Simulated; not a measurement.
# Ta4O: how settings move the results

The task, for Ta4O: test the length of the Broyden history, then see how the mixing preconditioner moves the results.

Program: an electronic-structure code. Level of theory: DFT PBE, scalar-relativistic, plane waves, PAW. These are calculated values, not measurements.

1 further run of the same task is left out (set aside as unsound or not needed).

## 1. The structure to begin with

The structure is tetragonal, space group P4/mmm (No. 123). The conventional cell has a = 3.257 Å, b = 3.257 Å, c = 7.409 Å, α = 90.00°, β = 90.00°, γ = 90.00°. Ta (site symmetry 4/mmm) has 4 O at 2.30 Å as nearest neighbours. Around Ta (site symmetry 4mm) lie 1 O at 2.10 Å. Ta (site symmetry 4/mmm) has 8 Ta at 2.81 Å as nearest neighbours. O (site symmetry 4/mmm) has 6 Ta at 2.10 to 2.30 Å as nearest neighbours.

Coordinates:

```cif
data_structure
_symmetry_space_group_name_H-M 'P4/mmm'
_symmetry_Int_Tables_number 123
_cell_length_a 3.2575
_cell_length_b 3.2575
_cell_length_c 7.4093
_cell_angle_alpha 90.000
_cell_angle_beta 90.000
_cell_angle_gamma 90.000
_cell_volume 78.62
loop_
_atom_site_label
_atom_site_type_symbol
_atom_site_symmetry_multiplicity
_atom_site_Wyckoff_symbol
_atom_site_fract_x
_atom_site_fract_y
_atom_site_fract_z
_atom_site_occupancy
Ta1 Ta 1 b 0.00000 0.00000 0.50000 1
Ta2 Ta 2 h 0.50000 0.50000 0.78316 1
Ta3 Ta 1 a 0.00000 0.00000 0.00000 1
O1 O 1 d 0.50000 0.50000 0.50000 1
```

Source of the structure: the Materials Project (structure only). It is taken as it stands there.

## 2. The base input

Input file input.yaml:

```yaml
crystal:
  lattice:
    - [3.257497, 0.0, 0.0]
    - [0.0, 3.257497, 0.0]
    - [0.0, 0.0, 7.409341]
  atoms:
    - { symbol: Ta, position: [0.0, 0.0, 0.5] }
    - { symbol: Ta, position: [0.5, 0.5, 0.783158] }
    - { symbol: Ta, position: [0.5, 0.5, 0.216842] }
    - { symbol: Ta, position: [0.0, 0.0, 0.0] }
    - { symbol: O, position: [0.5, 0.5, 0.5] }
basis:
  ecutwfc: 420
kpoints:
  mp_grid: { grid: [12, 12, 6] }
hamiltonian:
  xc: pbe
scf:
  occupations: { method: gaussian, width: 0.1 }
output:
  forces: true
  stress: true
  eigenvalues: true
  populations: true
  write_density: true
  write_potential: true
  elf: true
  volumetric_format: npy
```

It was run beforehand and gave: -8059.3651 eV/atom at zero smearing, pressure -0.83 GPa, largest force 0.057 eV/Å, no gap on the mesh, in 8 SCF cycles and 32 s.

## 3. Length of the Broyden history: 2

Edit input.yaml of step 2 so:

```diff
@@ -19,2 +19,6 @@
   occupations: { method: gaussian, width: 0.1 }
+  mixing: { ndim: 2, algorithm: broyden }
+  max_iter: 120
+  lower_state_search: "off"
+  initial_density: { chi_scale: 0, normalization: atom }
 output:
@@ -23,6 +27 @@
   eigenvalues: true
-  populations: true
-  write_density: true
-  write_potential: true
-  elf: true
-  volumetric_format: npy
```

On the command line:

```sh
dft run input.yaml --threads 1 --pin off --max-ram 2560MiB --backend cpu --events-out ev --progress --plain --runs-dir out
```

What it wrote, shortened:

```text
Warning: RAYON_NUM_THREADS=1 ignored (pool sized by the plan → 1); use --threads N
[...]
Pseudopotentials: kind: paw
Pseudopotential: Ta, paw, valence charge 13, recommended cutoff 420 eV (normal), Ta.paw
Pseudopotential: O, paw, valence charge 6, recommended cutoff 420 eV (normal), O.paw
Functional definition: PBE
[...]
Crystal: 5 atoms, lattice volume = 78.623 Å³
Basis set: ecut = 420 eV, 1569 PW (Γ), exchange–correlation on 48×48×100 points (8 copies of the dense FFT grid, shifted against one another)
Bands: 35, of which v1, the nominal top of the filled ones, is band 29 counted from 1 (28 counted from 0)
Symmetry: 16 space group operations
Space group: P4/mmm (ITA 123), of the structure as read, at distance tolerance 4.3e-5 Å
k-points: 112 of 864
[...]
SCF iter   1: F=—  HF=-40299.494282 eV  |F-HF|=—  |Δ(HF+E_count)|=         —  Δρ=8.41e-2  dr2=2.14e1  ethr=3.10e-3  ⟨swp⟩=4.5  Hψ=15262  notcnv=0
[...]
SCF iter  11: F=-40296.830218 eV  HF=-40296.830218 eV  |F-HF|=1.81e-8  |Δ(HF+E_count)|=   3.55e-9  Δρ=5.19e-6  dr2=3.27e-8  ethr=1.72e-10  ⟨swp⟩=4.1  Hψ=12300  notcnv=0
[...]
SCF converged after 11 iterations
Stability not checked: this state was not tested for a lower state beside it, because the mixer in use, unlike msr1, does not test its closes by its own steps (another_mixer; see scf.mixing.algorithm and scf.lower_state_search)
Free energy (F): -40296.830218 eV
[...]
E sigma→0 (E₀):  -40296.825734 eV
Entropy (-TS):   -0.008967 eV (-1.793 meV/atom)
Fermi energy:    18.764116 eV
[...]
--- Forces (eV/Å), atoms counted from 1 ---
  atom   1  Ta    -0.00000000     0.00000000     0.00000000
  atom   2  Ta     0.00000000     0.00000000    -0.05672303
  atom   3  Ta     0.00000000     0.00000000     0.05672303
  atom   4  Ta    -0.00000000    -0.00000000     0.00000000
  atom   5  O      0.00000000     0.00000000     0.00000000
[...]
--- Stress (GPa, compression-positive) ---
       -0.673968       0.000000       0.000000
        0.000000      -0.673968       0.000000
        0.000000       0.000000      -1.151161
  P = ⅓ Tr σ = -0.8330 GPa (-8.330 kbar)
--- Band table (eV; the first three rows and the last of 112) ---
[...]
```

It took 22 s on 1 thread of AMD EPYC 7R43 (Zen 3), shared host; peak memory 0.5 GiB.

Result: -8059.3651 eV/atom at zero smearing, pressure -0.83 GPa, largest force 0.057 eV/Å and no gap on the mesh.

## 4. Length of the Broyden history: 5

Edit input.yaml of step 3 so:

```diff
@@ -19,3 +19,3 @@
   occupations: { method: gaussian, width: 0.1 }
-  mixing: { ndim: 2, algorithm: broyden }
+  mixing: { ndim: 5, algorithm: broyden }
   max_iter: 120
```

On the command line:

```sh
dft run input.yaml --threads 1 --pin off --max-ram 2560MiB --backend cpu --events-out ev --progress --plain --runs-dir out
```

What it wrote, shortened:

```text
Warning: RAYON_NUM_THREADS=1 ignored (pool sized by the plan → 1); use --threads N
[...]
[... 4 set-up lines as earlier in the session ...]
[...]
Crystal: 5 atoms, lattice volume = 78.623 Å³
Basis set: ecut = 420 eV, 1569 PW (Γ), exchange–correlation on 48×48×100 points (8 copies of the dense FFT grid, shifted against one another)
Bands: 35, of which v1, the nominal top of the filled ones, is band 29 counted from 1 (28 counted from 0)
[... 2 set-up lines as earlier in the session ...]
k-points: 112 of 864
[...]
SCF iter   1: F=—  HF=-40299.494282 eV  |F-HF|=—  |Δ(HF+E_count)|=         —  Δρ=8.41e-2  dr2=2.14e1  ethr=3.10e-3  ⟨swp⟩=4.5  Hψ=15262  notcnv=0
[...]
SCF converged after 10 iterations
Stability not checked: this state was not tested for a lower state beside it, because the mixer in use, unlike msr1, does not test its closes by its own steps (another_mixer; see scf.mixing.algorithm and scf.lower_state_search)
Free energy (F): -40296.830218 eV
[...]
E sigma→0 (E₀):  -40296.825734 eV
Entropy (-TS):   -0.008968 eV (-1.794 meV/atom)
Fermi energy:    18.764107 eV
[...]
--- Forces (eV/Å), atoms counted from 1 ---
  atom   1  Ta    -0.00000000     0.00000000     0.00000000
  atom   2  Ta     0.00000000     0.00000000    -0.05681451
  atom   3  Ta     0.00000000     0.00000000     0.05681451
  atom   4  Ta    -0.00000000     0.00000000     0.00000000
  atom   5  O      0.00000000     0.00000000     0.00000000
[...]
--- Stress (GPa, compression-positive) ---
       -0.673848       0.000000       0.000000
        0.000000      -0.673848       0.000000
        0.000000       0.000000      -1.151115
  P = ⅓ Tr σ = -0.8329 GPa (-8.329 kbar)
--- Band table (eV; the first three rows and the last of 112) ---
[...]
```

Run time: 21 s. Hardware: 1 thread of AMD EPYC 7R43 (Zen 3), shared host; peak memory 0.51 GiB.

This run gives -8059.3651 eV/atom at zero smearing, pressure -0.83 GPa, largest force 0.057 eV/Å and no gap on the mesh.

## 5. Length of the Broyden history: 8

Edit input.yaml of step 4 so:

```diff
@@ -19,3 +19,3 @@
   occupations: { method: gaussian, width: 0.1 }
-  mixing: { ndim: 5, algorithm: broyden }
+  mixing: { ndim: 8, algorithm: broyden }
   max_iter: 120
```

On the command line:

```sh
dft run input.yaml --threads 1 --pin off --max-ram 2560MiB --backend cpu --events-out ev --progress --plain --runs-dir out
```

What it wrote, shortened:

```text
Warning: RAYON_NUM_THREADS=1 ignored (pool sized by the plan → 1); use --threads N
[...]
[... 4 set-up lines as earlier in the session ...]
[...]
Crystal: 5 atoms, lattice volume = 78.623 Å³
Basis set: ecut = 420 eV, 1569 PW (Γ), exchange–correlation on 48×48×100 points (8 copies of the dense FFT grid, shifted against one another)
Bands: 35, of which v1, the nominal top of the filled ones, is band 29 counted from 1 (28 counted from 0)
[... 2 set-up lines as earlier in the session ...]
k-points: 112 of 864
[...]
SCF iter   1: F=—  HF=-40299.494282 eV  |F-HF|=—  |Δ(HF+E_count)|=         —  Δρ=8.41e-2  dr2=2.14e1  ethr=3.10e-3  ⟨swp⟩=4.5  Hψ=15262  notcnv=0
[...]
SCF converged after 11 iterations
Stability not checked: this state was not tested for a lower state beside it, because the mixer in use, unlike msr1, does not test its closes by its own steps (another_mixer; see scf.mixing.algorithm and scf.lower_state_search)
Free energy (F): -40296.830218 eV
[...]
E sigma→0 (E₀):  -40296.825734 eV
Entropy (-TS):   -0.008967 eV (-1.793 meV/atom)
Fermi energy:    18.764117 eV
[...]
--- Forces (eV/Å), atoms counted from 1 ---
  atom   1  Ta    -0.00000000     0.00000000     0.00000000
  atom   2  Ta     0.00000000     0.00000000    -0.05674847
  atom   3  Ta     0.00000000     0.00000000     0.05674847
  atom   4  Ta    -0.00000000     0.00000000     0.00000000
  atom   5  O      0.00000000     0.00000000     0.00000000
[...]
--- Stress (GPa, compression-positive) ---
       -0.674037       0.000000       0.000000
        0.000000      -0.674037       0.000000
        0.000000       0.000000      -1.150479
  P = ⅓ Tr σ = -0.8329 GPa (-8.329 kbar)
--- Band table (eV; the first three rows and the last of 112) ---
[...]
```

Run time: 20 s. Hardware: 1 thread of AMD EPYC 7R43 (Zen 3), shared host; peak memory 0.51 GiB.

Result: -8059.3651 eV/atom at zero smearing, pressure -0.83 GPa, largest force 0.057 eV/Å and no gap on the mesh.

## 6. Length of the Broyden history: 16

Edit input.yaml of step 5 so:

```diff
@@ -19,3 +19,3 @@
   occupations: { method: gaussian, width: 0.1 }
-  mixing: { ndim: 8, algorithm: broyden }
+  mixing: { ndim: 16, algorithm: broyden }
   max_iter: 120
```

On the command line:

```sh
dft run input.yaml --threads 1 --pin off --max-ram 2560MiB --backend cpu --events-out ev --progress --plain --runs-dir out
```

What it wrote, shortened:

```text
Warning: RAYON_NUM_THREADS=1 ignored (pool sized by the plan → 1); use --threads N
[...]
[... 4 set-up lines as earlier in the session ...]
[...]
Crystal: 5 atoms, lattice volume = 78.623 Å³
Basis set: ecut = 420 eV, 1569 PW (Γ), exchange–correlation on 48×48×100 points (8 copies of the dense FFT grid, shifted against one another)
Bands: 35, of which v1, the nominal top of the filled ones, is band 29 counted from 1 (28 counted from 0)
[... 2 set-up lines as earlier in the session ...]
k-points: 112 of 864
[...]
SCF iter   1: F=—  HF=-40299.494282 eV  |F-HF|=—  |Δ(HF+E_count)|=         —  Δρ=8.41e-2  dr2=2.14e1  ethr=3.10e-3  ⟨swp⟩=4.5  Hψ=15262  notcnv=0
[...]
SCF converged after 11 iterations
Stability not checked: this state was not tested for a lower state beside it, because the mixer in use, unlike msr1, does not test its closes by its own steps (another_mixer; see scf.mixing.algorithm and scf.lower_state_search)
Free energy (F): -40296.830218 eV
[...]
E sigma→0 (E₀):  -40296.825734 eV
Entropy (-TS):   -0.008967 eV (-1.793 meV/atom)
Fermi energy:    18.764117 eV
[...]
--- Forces (eV/Å), atoms counted from 1 ---
  atom   1  Ta    -0.00000000     0.00000000     0.00000000
  atom   2  Ta     0.00000000     0.00000000    -0.05674996
  atom   3  Ta     0.00000000     0.00000000     0.05674996
  atom   4  Ta    -0.00000000     0.00000000     0.00000000
  atom   5  O      0.00000000     0.00000000     0.00000000
[...]
--- Stress (GPa, compression-positive) ---
       -0.674038       0.000000       0.000000
        0.000000      -0.674038       0.000000
        0.000000       0.000000      -1.150471
  P = ⅓ Tr σ = -0.8328 GPa (-8.328 kbar)
--- Band table (eV; the first three rows and the last of 112) ---
[...]
```

It took 22 s on 1 thread of AMD EPYC 7R43 (Zen 3), shared host; peak memory 0.5 GiB.

Read-out: -8059.3651 eV/atom at zero smearing, pressure -0.83 GPa, largest force 0.057 eV/Å and no gap on the mesh.

[end of part 1 of 2]
